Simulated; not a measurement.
# Molecular dynamics of Na₃Mn₄V₄O₁₆, charge -1

The input (input.yaml):

```yaml
crystal:
  lattice:
    - [9.75426, 0.0, 0.0]
    - [0.0, 7.01964, 0.0]
    - [0.0, 0.0, 5.42232]
  atoms:
    - { symbol: Na, position: [0.14622, 0.75, 0.51349] }
    - { symbol: Na, position: [0.64622, 0.75, 0.98651] }
    - { symbol: Na, position: [0.85378, 0.25, 0.48651] }
    - { symbol: Mn, position: [0.5, 0.0, 0.5], spin: 3.5 }
    - { symbol: Mn, position: [0.0, 0.0, 0.0], spin: 3.5 }
    - { symbol: Mn, position: [0.0, 0.5, 0.0], spin: 3.5 }
    - { symbol: Mn, position: [0.5, 0.5, 0.5], spin: 3.5 }
    - { symbol: V, position: [0.1809, 0.25, 0.52042], spin: 1.5 }
    - { symbol: V, position: [0.3191, 0.75, 0.02042], spin: 1.5 }
    - { symbol: V, position: [0.6809, 0.25, 0.97958], spin: 1.5 }
    - { symbol: V, position: [0.8191, 0.75, 0.47958], spin: 1.5 }
    - { symbol: O, position: [0.36336, 0.25, 0.5585] }
    - { symbol: O, position: [0.13664, 0.75, 0.0585] }
    - { symbol: O, position: [0.86336, 0.25, 0.9415] }
    - { symbol: O, position: [0.63664, 0.75, 0.4415] }
    - { symbol: O, position: [0.12308, 0.25, 0.2112] }
    - { symbol: O, position: [0.37692, 0.75, 0.7112] }
    - { symbol: O, position: [0.62308, 0.25, 0.2888] }
    - { symbol: O, position: [0.87692, 0.75, 0.7888] }
    - { symbol: O, position: [0.11606, 0.44536, 0.67228] }
    - { symbol: O, position: [0.38394, 0.55464, 0.17228] }
    - { symbol: O, position: [0.61606, 0.05464, 0.82772] }
    - { symbol: O, position: [0.88394, 0.94536, 0.32772] }
    - { symbol: O, position: [0.88394, 0.55464, 0.32772] }
    - { symbol: O, position: [0.61606, 0.44536, 0.82772] }
    - { symbol: O, position: [0.38394, 0.94536, 0.17228] }
    - { symbol: O, position: [0.11606, 0.05464, 0.67228] }
magnetization:
  spin_polarized: true
total_charge: -1
basis:
  ecutwfc: 420.0
kpoints:
  mp_grid: { grid: [1, 1, 2] }
hamiltonian:
  xc: pbe
scf:
  occupations: { method: fermi_dirac, width: 0.002 }
  lower_state_search: "off"
  max_iter: 96
md:
  timestep: 1
  n_steps: 200
  ensemble: nve
  temperature: 1000.0
  initial_velocities: maxwell_boltzmann
  seed: 965180
```

Launched with:

```bash
$ dft run input.yaml --threads 2 --pin off --max-ram 5120MiB --backend cpu --events-out ev --progress --plain --runs-dir out
```

It starts from an unrelaxed structure (largest force component 1.27 eV/Å).

Output, in part (step lines):

```
md step     0: t =     0.00 fs  T =  1000.0 K  F+E_penalty+E_count = -40791.77584485 eV  E_kin = 3.360760 eV  conserved = -40788.41508488 eV  (22 SCF iters)
md step     1: t =     1.00 fs  T =   997.9 K  F+E_penalty+E_count = -40791.76885224 eV  E_kin = 3.353647 eV  conserved = -40788.41520508 eV  (10 SCF iters)
md step     2: t =     2.00 fs  T =   983.4 K  F+E_penalty+E_count = -40791.72000712 eV  E_kin = 3.304860 eV  conserved = -40788.41514752 eV  (10 SCF iters)
md step     3: t =     3.00 fs  T =   957.0 K  F+E_penalty+E_count = -40791.63111774 eV  E_kin = 3.216242 eV  conserved = -40788.41487576 eV  (10 SCF iters)
md step     4: t =     4.00 fs  T =   920.3 K  F+E_penalty+E_count = -40791.50735697 eV  E_kin = 3.092985 eV  conserved = -40788.41437162 eV  (10 SCF iters)
md step     5: t =     5.00 fs  T =   875.9 K  F+E_penalty+E_count = -40791.35746249 eV  E_kin = 2.943809 eV  conserved = -40788.41365331 eV  (11 SCF iters)
md step     6: t =     6.00 fs  T =   827.4 K  F+E_penalty+E_count = -40791.19336938 eV  E_kin = 2.780581 eV  conserved = -40788.41278798 eV  (11 SCF iters)
md step     7: t =     7.00 fs  T =   778.8 K  F+E_penalty+E_count = -40791.02910653 eV  E_kin = 2.617214 eV  conserved = -40788.41189246 eV  (11 SCF iters)
[... lines left out ...]
md step   200: t =   200.00 fs  T =   620.4 K  F+E_penalty+E_count = -40790.49669047 eV  E_kin = 2.084944 eV  conserved = -40788.41174601 eV  (11 SCF iters)
```

The steps, from the saved trajectory:

| time (fs) | T (K) | potential energy less start (eV) | conserved less start (meV/atom) |
| --- | --- | --- | --- |
| 0 | 1000 | 0.000 | 0.00 |
| 6 | 827 | 0.582 | 0.09 |
| 12 | 650 | 1.179 | 0.15 |
| 18 | 671 | 1.107 | 0.05 |
| 24 | 556 | 1.496 | 0.11 |
| 30 | 450 | 1.851 | 0.12 |
| 36 | 437 | 1.895 | 0.14 |
| 42 | 570 | 1.448 | 0.10 |
| 48 | 701 | 1.004 | 0.04 |
| 54 | 639 | 1.216 | 0.09 |
| 60 | 547 | 1.525 | 0.12 |
| 66 | 560 | 1.482 | 0.10 |
| 72 | 581 | 1.411 | 0.08 |
| 78 | 531 | 1.578 | 0.11 |
| 84 | 523 | 1.606 | 0.13 |
| 90 | 593 | 1.371 | 0.09 |
| 96 | 615 | 1.295 | 0.11 |
| 102 | 644 | 1.199 | 0.10 |
| 108 | 654 | 1.165 | 0.08 |
| 114 | 602 | 1.339 | 0.13 |
| 120 | 622 | 1.274 | 0.11 |
| 126 | 641 | 1.209 | 0.08 |
| 132 | 553 | 1.505 | 0.10 |
| 138 | 440 | 1.886 | 0.15 |
| 144 | 465 | 1.802 | 0.13 |
| 150 | 582 | 1.407 | 0.09 |
| 156 | 623 | 1.269 | 0.10 |
| 162 | 601 | 1.345 | 0.13 |
| 168 | 640 | 1.211 | 0.11 |
| 174 | 664 | 1.130 | 0.07 |
| 180 | 543 | 1.540 | 0.12 |
| 186 | 450 | 1.851 | 0.16 |
| 192 | 519 | 1.620 | 0.12 |
| 198 | 601 | 1.345 | 0.12 |

The run went to its last step. The conserved energy stayed within 0.18 meV per atom of its start (net change 0.12 meV per atom), so the integration is sound. Over the second half the temperature averaged 0.58 of the 1000 K drawn at the start: a run that starts near a minimum puts about half its kinetic energy into the potential. A run of 0.2 ps of so small a system gives no equilibrium averages. No Hubbard correction was used and the magnetic state wasn't searched. The smearing is very narrow for this mesh. Limits of this set-up: coarse k mesh, a small cell, in which the defect meets its images, charged cell in a uniform background, uncorrected.

Mean squared displacements from the first frame to the last, about the centre of mass: Na 0.08 Å², Mn 0.12 Å², V 0.13 Å², O 0.22 Å².

Last frame:

```xyz
27
Lattice="9.7543 0.0000 0.0000 0.0000 7.0196 0.0000 0.0000 0.0000 5.4223" Properties=species:S:1:pos:R:3
Na 1.453 5.534 3.003
Na 6.383 5.267 5.092
Na 8.199 1.617 2.496
Mn 4.834 -0.028 2.690
Mn 0.224 0.402 0.255
Mn -0.115 3.850 -0.195
Mn 4.765 3.375 2.561
V 1.981 1.664 3.324
V 3.012 5.293 0.215
V 6.636 1.681 5.193
V 7.843 5.065 2.269
O 3.649 1.616 2.666
O 1.136 5.278 0.463
O 8.551 1.848 4.831
O 6.075 5.044 2.171
O 1.007 1.468 1.871
O 3.777 5.342 3.987
O 6.122 1.750 1.418
O 8.468 5.008 3.884
O 1.362 3.051 4.035
O 3.506 3.980 1.188
O 6.171 0.274 4.196
O 8.421 6.542 1.506
O 8.472 3.746 1.321
O 6.013 3.049 4.366
O 3.751 6.580 1.087
O 1.863 0.474 4.535
```

Time of the run: 18 min on 2 threads of INTEL(R) XEON(R) PLATINUM 8581C CPU @ 2.30GHz (Emerald Rapids), on a shared host, peak memory 1 GiB.
